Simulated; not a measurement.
# C₃H₆F₂Si: reading failed and doubtful runs

3 inputs were typed for C₃H₆F₂Si. Each is run as it stands; the log then has to tell whether the result can be used.

Computed with an electronic-structure code, Gaussian basis. Level: the settings change from run to run.

**1. The relaxed structure**

The geometry comes from an earlier relaxation with PBE0-D4 in a triple-zeta def2 set; it is a stationary point, not always the lowest conformer.

12 atoms, charge 0, spin multiplicity 1.

Atoms are counted from 1 here; the program's logs count them from 0.

Bond lengths: F1–C2 1.388 Å, C2–Si3 1.882 Å, C2–H7 1.095 Å, C2–H8 1.095 Å, Si3–F4 1.598 Å, Si3–C5 1.814 Å, Si3–C6 1.814 Å, C5–C6 1.585 Å, C5–H9 1.086 Å, C5–H10 1.086 Å, C6–H11 1.086 Å, C6–H12 1.086 Å. Angles: F1–C2–Si3 108.8°, F1–C2–H7 108.6°, F1–C2–H8 108.6°, Si3–C2–H7 111.5°, Si3–C2–H8 111.5°, H7–C2–H8 107.8°, C2–Si3–F4 107.9°, C2–Si3–C5 123.1°, C2–Si3–C6 123.1°, F4–Si3–C5 120.8°, F4–Si3–C6 120.8°, C5–Si3–C6 51.8°, Si3–C5–C6 64.1°, Si3–C5–H9 120.6°, Si3–C5–H10 120.5°, C6–C5–H9 115.6°, C6–C5–H10 114.9°, H9–C5–H10 112.4° and more.

Coordinates:

```xyz
12
charge 0, multiplicity 1
F     0.62111   -1.75688    1.37825
C     0.74378   -1.73586   -0.00438
Si    0.10278   -0.08637   -0.64492
F     0.25333   -0.08530   -2.23539
C     0.22045    1.45759    0.30096
C    -1.23221    0.83918    0.16348
H     1.79703   -1.88531   -0.26344
H     0.17494   -2.57505   -0.41783
H     0.63562    1.46012    1.30420
H     0.36295    2.40602   -0.20820
H    -1.67573    0.47473    1.08508
H    -1.92685    1.43204   -0.42390
```

**2. Attempt 1**

in.yaml reads:

```yaml
crystal:
  periodic: [false, false, false]
  atoms:
    - {symbol: F, position_ang: [0.621112, -1.756876, 1.378249]}
    - {symbol: C, position_ang: [0.743784, -1.735858, -0.004379]}
    - {symbol: Si, position_ang: [0.102781, -0.086374, -0.644920]}
    - {symbol: F, position_ang: [0.253332, -0.085298, -2.235393]}
    - {symbol: C, position_ang: [0.220451, 1.457591, 0.300962]}
    - {symbol: C, position_ang: [-1.232210, 0.839179, 0.163479]}
    - {symbol: H, position_ang: [1.797025, -1.885312, -0.263437]}
    - {symbol: H, position_ang: [0.174942, -2.575053, -0.417833]}
    - {symbol: H, position_ang: [0.635622, 1.460117, 1.304200]}
    - {symbol: H, position_ang: [0.362947, 2.406018, -0.208198]}
    - {symbol: H, position_ang: [-1.675733, 0.474729, 1.085076]}
    - {symbol: H, position_ang: [-1.926855, 1.432039, -0.423904]}
basis:
  gaussian: {orbitals: STO-3G}
magnetization: {spin_polarized: true, initial_magnetization: 0}
hamiltonian: {xc: {name: HF}}
correlation: {method: mp2, frozen_orbitals: {F: 0}}
output: {forces: true}
```

Run with:

```sh
> dft run in.yaml --threads 4 --pin off --events-out ev --progress --plain --max-ram 10444MiB
```

Standard output:

```text
Functional definition: HF
  name "HF"
  cite "Fock, Z. Phys. 61, 126 (1930) doi:10.1007/BF01340294"
  parent pbe
  exchange = exact_x
  correlation = 0
Error: "frozen_orbitals" has no count for C
```

Wall time 0.05 s (4 threads of AMD EPYC 7B13, shared host).

Diagnosis: Refused before any calculation. Frozen orbitals are typed for one element alone, and the program wants a count for each. Fix: leave frozen_orbitals out, or give every element a count that its core really has.

**3. Attempt 2**

in.yaml reads:

```yaml
crystal:
  periodic: [true, true, true]
  atoms:
    - {symbol: F, position_ang: [0.621112, -1.756876, 1.378249]}
    - {symbol: C, position_ang: [0.743784, -1.735858, -0.004379]}
    - {symbol: Si, position_ang: [0.102781, -0.086374, -0.644920]}
    - {symbol: F, position_ang: [0.253332, -0.085298, -2.235393]}
    - {symbol: C, position_ang: [0.220451, 1.457591, 0.300962]}
    - {symbol: C, position_ang: [-1.232210, 0.839179, 0.163479]}
    - {symbol: H, position_ang: [1.797025, -1.885312, -0.263437]}
    - {symbol: H, position_ang: [0.174942, -2.575053, -0.417833]}
    - {symbol: H, position_ang: [0.635622, 1.460117, 1.304200]}
    - {symbol: H, position_ang: [0.362947, 2.406018, -0.208198]}
    - {symbol: H, position_ang: [-1.675733, 0.474729, 1.085076]}
    - {symbol: H, position_ang: [-1.926855, 1.432039, -0.423904]}
basis:
  gaussian: {orbitals: aug-pcseg-2}
hamiltonian: {xc: {name: LC-wPBE}}
```

Same command.

Standard output:

```text
Error: YAML parse error: error: line 2 column 3: crystal: missing field `lattice` (a structure is typed as `lattice` and `atoms`, a molecule's as `atoms` in Å alone, or read from a run's directory, `checkpoint`)
 --> <input>:2:3
  |
1 | crystal:
2 |   periodic: [true, true, true]
  |   ^ crystal: missing field `lattice` (a structure is typed as `lattice` and `atoms`, a molecule's as `atoms` in Å alone, or read from a run's directory, `checkpoint`)
3 |   atoms:
4 |     - {symbol: F, position_ang: [0.621112, -1.756876, 1.378249]}
  |
```

It took 0.05 s on 4 threads of AMD EPYC 7B13, shared host.

**Diagnosis.** The program refused the input. The molecule is marked periodic without a cell. Cure: set periodic to false, or give a lattice.

**4. Attempt 3**

in.yaml reads:

```yaml
crystal:
  periodic: [false, false, false]
  atoms:
    - {symbol: F, position_ang: [0.621112, -1.756876, 1.378249]}
    - {symbol: C, position_ang: [0.743784, -1.735858, -0.004379]}
    - {symbol: Si, position_ang: [0.102781, -0.086374, -0.644920]}
    - {symbol: F, position_ang: [0.253332, -0.085298, -2.235393]}
    - {symbol: C, position_ang: [0.220451, 1.457591, 0.300962]}
    - {symbol: C, position_ang: [-1.232210, 0.839179, 0.163479]}
    - {symbol: H, position_ang: [1.797025, -1.885312, -0.263437]}
    - {symbol: H, position_ang: [0.174942, -2.575053, -0.417833]}
    - {symbol: H, position_ang: [0.635622, 1.460117, 1.304200]}
    - {symbol: H, position_ang: [0.362947, 2.406018, -0.208198]}
    - {symbol: H, position_ang: [-1.675733, 0.474729, 1.085076]}
    - {symbol: H, position_ang: [-1.926855, 1.432039, -0.423904]}
basis:
  gaussian: {orbitals: def2-mTZVPP}
hamiltonian: {xc: {name: TPSS}}
output: {forces: true}
```

Launched as before.

Standard output:

```text
Error: YAML parse error: error: line 18 column 19: hamiltonian.xc: no functional is named "TPSS"; the names, which are not case-sensitive, are SVWN5, SPW92, PBE, PBE0, PBEsol, revPBE, revPBE0, RPBE, rPW86-PBE, HSE06, wPBEh, LC-wPBE, HISS, HF, BLYP, B3LYP, B3LYP5, BHLYP, CAM-B3LYP, r2SCAN, r2SCANh, r2SCAN0, r2SCAN50, B97, wB97, wB97X, wB97X-V, B97M-V, wB97M-V, B2PLYP, B2GP-PLYP, PBE0-DH, PBE-QIDH
  --> <input>:18:19
   |
16 | basis:
17 |   gaussian: {orbitals: def2-mTZVPP}
18 | hamiltonian: {xc: {name: TPSS}}
   |                   ^ hamiltonian.xc: no functional is named "TPSS"; the names, which are not case-sensitive, are SVWN5, SPW92, PBE, PBE0, PBEsol, revPBE, revPBE0, RPBE, rPW86-PBE, HSE06, wPBEh, LC-wPBE, HISS, HF, BLYP, B3LYP, B3LYP5, BHLYP, CAM-B3LYP, r2SCAN, r2SCANh, r2SCAN0, r2SCAN50, B97, wB97, wB97X, wB97X-V, B97M-V, wB97M-V, B2PLYP, B2GP-PLYP, PBE0-DH, PBE-QIDH
19 | output: {forces: true}
   |
```

Wall time 0.05 s (4 threads of AMD EPYC 7B13, shared host).

Diagnosis: Refused before any calculation. The method's name isn't one that the program takes here. Cure: name a functional that the program knows.

**5. Summary**

```tsv
attempt	level	ended	cause	time
1	MP2/STO-3G	refused	frozen orbitals are typed for one element alone, and the program wants a count for each	0.05 s
2	LC-wPBE/aug-pcseg-2	refused	the molecule is marked periodic without a cell	0.05 s
3	TPSS/def2-mTZVPP	refused	the method's name isn't one that the program takes here	0.05 s
```

In words: 3 refused. A refusal costs next to no computing time.
